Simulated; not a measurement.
**BFGeH3N: inputs that go wrong**

3 inputs were typed for BFGeH3N. Each is run as it stands; the log then has to tell whether the result can be used.

The runs use an electronic-structure code, Gaussian basis; the settings change from run to run.

## Step 1: The molecule

The structure was relaxed beforehand with PBE0-D4 in a triple-zeta def2 set.

7 atoms, charge 0, spin multiplicity 1.

Atoms are counted from 1 here; the program's logs count them from 0.

Bond lengths: F1–Ge2 1.747 Å, Ge2–B3 2.008 Å, Ge2–N4 1.904 Å, Ge2–H5 1.533 Å, B3–N4 1.361 Å, B3–H6 1.187 Å, N4–H7 1.010 Å. Angles: F1–Ge2–B3 119.3°, F1–Ge2–N4 109.1°, F1–Ge2–H5 103.1°, B3–Ge2–N4 40.6°, B3–Ge2–H5 134.2°, N4–Ge2–H5 111.5°, Ge2–B3–N4 65.6°, Ge2–B3–H6 152.4°, N4–B3–H6 142.0°, Ge2–N4–B3 73.8°, Ge2–N4–H7 150.3°, B3–N4–H7 135.8°.

Geometry (Å):

```xyz
7
charge 0, multiplicity 1
F    -1.6091   -1.5554   -0.5674
Ge   -0.9459    0.0526   -0.3991
B     0.3984    0.4130    1.0482
N     0.9307   -0.0752   -0.1053
H    -1.2594    0.7023   -1.7520
H     0.6954    0.7455    2.1479
H     1.8510   -0.3507   -0.4179
```

## Step 2: Try 1

in.yaml reads:

```yaml
crystal:
  periodic: [false, false, false]
  atoms:
    - {symbol: F, position_ang: [-3.523316, -3.430413, -1.202421]}
    - {symbol: Ge, position_ang: [-2.181509, 0.161670, -0.975589]}
    - {symbol: B, position_ang: [0.841867, 0.893083, 2.262906]}
    - {symbol: N, position_ang: [2.039462, -0.128330, -0.255653]}
    - {symbol: H, position_ang: [-2.828069, 1.578506, -3.841920]}
    - {symbol: H, position_ang: [1.505489, 1.581773, 4.881820]}
    - {symbol: H, position_ang: [4.111578, -0.680413, -0.902655]}
basis:
  gaussian: {orbitals: cc-pVTZ-DK}
hamiltonian: {xc: {name: wB97}}
accuracy: high
```

Launch:

```sh
$ dft run in.yaml --threads 2 --pin off --events-out ev --progress --plain --max-ram 4352MiB
```

What it wrote:

```text
Functional definition: wB97
  name "wB97"
  cite "Chai & Head-Gordon, J. Chem. Phys. 128, 084106 (2008) doi:10.1063/1.2834918"
  cite "Becke, J. Chem. Phys. 107, 8554 (1997) doi:10.1063/1.475007"
  parameter omega = 0.4/bohr
  parameter cx1 = 1.13116
  parameter cx2 = -2.74915
  parameter cx3 = 12.0900
  parameter cx4 = -5.71642
  parameter css1 = -2.55352
  parameter css2 = 11.8926
  parameter css3 = -26.9452
  parameter css4 = 17.0927
  parameter cos1 = 3.99051
  parameter cos2 = -17.0066
  parameter cos3 = 1.07292
  parameter cos4 = 8.88211
  # The coefficients of nought are those of the uniform gas.
  exchange = spin_sum(e_x_unif_sr(omega)*poly(b97_u_x, 1, cx1, cx2, cx3, cx4)) + exact_x_lr(omega)
  correlation = spin_sum(e_c_pw_same_spin*poly(b97_u_same, 1, css1, css2, css3, css4))
      + integral(e_c_pw_opposite_spin*poly(b97_u_opposite, 1, cos1, cos2, cos3, cos4))
2408 factors; integrals over basis functions are off by at most 6.5e-8 eV
793 factors; integrals over basis functions are off by at most 2.1e-9 eV
mean field evaluation 1: about -61985.3333 eV, gradient 1.0e2 eV
mean field evaluation 2: about -61362.6040 eV, gradient 2.3e2 eV
mean field evaluation 4: about -61979.0446 eV, gradient 1.1e2 eV
mean field evaluation 8: about -62023.2303 eV, gradient 1.3e1 eV
mean field evaluation 16: about -62023.9417 eV, gradient 2.0e-1 eV
mean field evaluation 32: about -62023.9908 eV, gradient 3.1e0 eV
mean field evaluation 64: about -62023.9212 eV, gradient 1.4e0 eV
mean field -62024.00572008 eV, -2279.3401688319 hartree, gradient 2.4e-8 eV, S^2 0.000000; 4 other end points of the search recorded, 0 dependent functions left out
reference -62024.00571861 eV, -2279.3401687780 hartree; 28, 28 occupied and 147, 147 virtual orbitals, 2408 factors
Total energy: -62024.00571861 eV, -2279.3401687780 hartree
Relativity: scalar
```

It took 32 s on 2 threads of Intel Xeon 6975P-C, shared host; peak memory 0.81 GiB.

What is wrong: It ended without an error, which proves nothing about the input. The geometry is stretched to more than twice its size. The shortest distance is 2.24 Å (N4–H7), against 1.01 Å in the relaxed molecule. Its coordinates are also moved off the relaxed structure. Its energy is no property of the relaxed molecule. Cure: use the relaxed coordinates.

## Step 3: Try 2

in.yaml reads:

```yaml
crystal:
  periodic: [false, false, false]
  atoms:
    - {symbol: F, position_ang: [-0.965439, -1.088778, -0.340422]}
    - {symbol: Ge, position_ang: [-0.662135, 0.031540, -0.279363]}
    - {symbol: B, position_ang: [0.239063, 0.247800, 0.733735]}
    - {symbol: N, position_ang: [0.558432, -0.045135, -0.063192]}
    - {symbol: H, position_ang: [-0.755644, 0.421364, -1.226384]}
    - {symbol: H, position_ang: [0.486776, 0.521855, 1.503510]}
    - {symbol: H, position_ang: [1.295720, -0.245508, -0.292534]}
basis:
  gaussian: {orbitals: def2-TZVPP}
hamiltonian: {xc: {name: HF}}
correlation: {method: mp2, electrons: outside_noble_gas}
output: {forces: true}
```

Launched as before.

What it wrote (excerpt; [...] marks lines left out):

```text
Functional definition: HF
  name "HF"
  cite "Fock, Z. Phys. 61, 126 (1930) doi:10.1007/BF01340294"
  parent pbe
[...]
1117 factors; integrals over basis functions are off by at most 9.7e-4 eV
[...]
mean field -61322.42762592 eV, -2253.5576494181 hartree, gradient 1.8e-6 eV, S^2 0.000000; 0 other end points of the search recorded, 0 dependent functions left out
17 core orbitals not correlated: weight in the atoms' cores, before any rotation towards them, 0.534 or more for the frozen orbitals, at most 0.498 for the correlated occupied ones
reference -61322.42762592 eV, -2253.5576494181 hartree; 11, 11 occupied and 155, 155 virtual orbitals, 1117 factors
second order -17.42175831 eV of doubles, -0.00000000 eV of singles
[...]
Total energy: -61339.84938422 eV, -2254.1978872269 hartree
Atom 0 at    -0.965439    -1.088778    -0.340422 Å, force   -32.547607  -107.029500    -6.143537 eV/Å
Atom 1 at    -0.662135     0.031540    -0.279363 Å, force   -57.245952    89.365920    -3.284641 eV/Å
Atom 2 at     0.239063     0.247800     0.733735 Å, force   -14.494772    28.396381    79.850291 eV/Å
Atom 3 at     0.558432    -0.045135    -0.063192 Å, force    84.418401   -24.858382   -52.638414 eV/Å
Atom 4 at    -0.755644     0.421364    -1.226384 Å, force    -4.217557    13.409389   -29.320177 eV/Å
Atom 5 at     0.486776     0.521855     1.503510 Å, force     6.264068     5.580923    17.832021 eV/Å
Atom 6 at     1.295720    -0.245508    -0.292534 Å, force    17.823419    -4.864730    -6.295544 eV/Å
Dipole moment:     0.383640    -0.145699    -0.203449 e Å
```

Run time: 4.3 s. Hardware: 2 threads of Intel Xeon 6975P-C, shared host; peak memory 0.55 GiB.

**Diagnosis.** The run converged, but a converged run isn't a right one. The geometry is squeezed well below its size. The shortest distance is 0.80 Å (N4–H7), against 1.01 Å in the relaxed molecule. Its energy is no property of the relaxed molecule. Fix: use the relaxed coordinates.

## Step 4: Try 3

in.yaml reads:

```yaml
crystal:
  periodic: [false, false, false]
  atoms:
    - {symbol: F, position_ang: [-1.609066, -1.555397, -0.567371]}
    - {symbol: Ge, position_ang: [-0.945908, 0.052567, -0.399091]}
    - {symbol: B, position_ang: [0.398439, 0.413001, 1.048193]}
    - {symbol: N, position_ang: [0.930720, -0.075225, -0.105321]}
    - {symbol: H, position_ang: [-1.259406, 0.702273, -1.751977]}
    - {symbol: H, position_ang: [0.695394, 0.745507, 2.147871]}
    - {symbol: H, position_ang: [1.851028, -0.350726, -0.417906]}
basis:
  gaussian: {orbitals: def2-SVP, nuclear_model: gaussian}
total_charge: 1
magnetization: {spin_polarized: true, initial_magnetization: 1}
hamiltonian: {xc: {name: TPSS}}
scf: {lower_state_search: off}
output: {forces: true}
```

The command is unchanged.

What it wrote:

```text
Error: YAML parse error: error: line 15 column 19: hamiltonian.xc: no functional is named "TPSS"; the names, which are not case-sensitive, are SVWN5, SPW92, PBE, PBE0, PBEsol, revPBE, revPBE0, RPBE, rPW86-PBE, HSE06, wPBEh, LC-wPBE, HISS, HF, BLYP, B3LYP, B3LYP5, BHLYP, CAM-B3LYP, r2SCAN, r2SCANh, r2SCAN0, r2SCAN50, B97, wB97, wB97X, wB97X-V, B97M-V, wB97M-V, B2PLYP, B2GP-PLYP, PBE0-DH, PBE-QIDH
  --> <input>:15:19
   |
13 | total_charge: 1
14 | magnetization: {spin_polarized: true, initial_magnetization: 1}
15 | hamiltonian: {xc: {name: TPSS}}
   |                   ^ hamiltonian.xc: no functional is named "TPSS"; the names, which are not case-sensitive, are SVWN5, SPW92, PBE, PBE0, PBEsol, revPBE, revPBE0, RPBE, rPW86-PBE, HSE06, wPBEh, LC-wPBE, HISS, HF, BLYP, B3LYP, B3LYP5, BHLYP, CAM-B3LYP, r2SCAN, r2SCANh, r2SCAN0, r2SCAN50, B97, wB97, wB97X, wB97X-V, B97M-V, wB97M-V, B2PLYP, B2GP-PLYP, PBE0-DH, PBE-QIDH
16 | scf: {lower_state_search: off}
17 | output: {forces: true}
   |
```

Run time: 0.05 s. Hardware: 2 threads of Intel Xeon 6975P-C, shared host.

**Diagnosis.** The program refused the input. The method's name isn't one that the program takes here. It also asks for charge 1 and multiplicity 2, another species or state than the molecule above. To mend it, name a functional that the program knows, and set charge and spin to those of the species named.

## Step 5: How the tries ended

```
try            level      ended                                                    cause    time
  1  wB97/cc-pVTZ-DK  converged    the geometry is stretched to more than twice its size    32 s
  2   MP2/def2-TZVPP  converged             the geometry is squeezed well below its size   4.3 s
  3    TPSS/def2-SVP    refused  the method's name isn't one that the program takes here  0.05 s
```

**Reading.** 2 converged, 1 refused. A refusal costs next to no computing time. The dangerous case is the input that converges on a wrong geometry, charge, spin, basis or grid: often only a look at the input shows it.
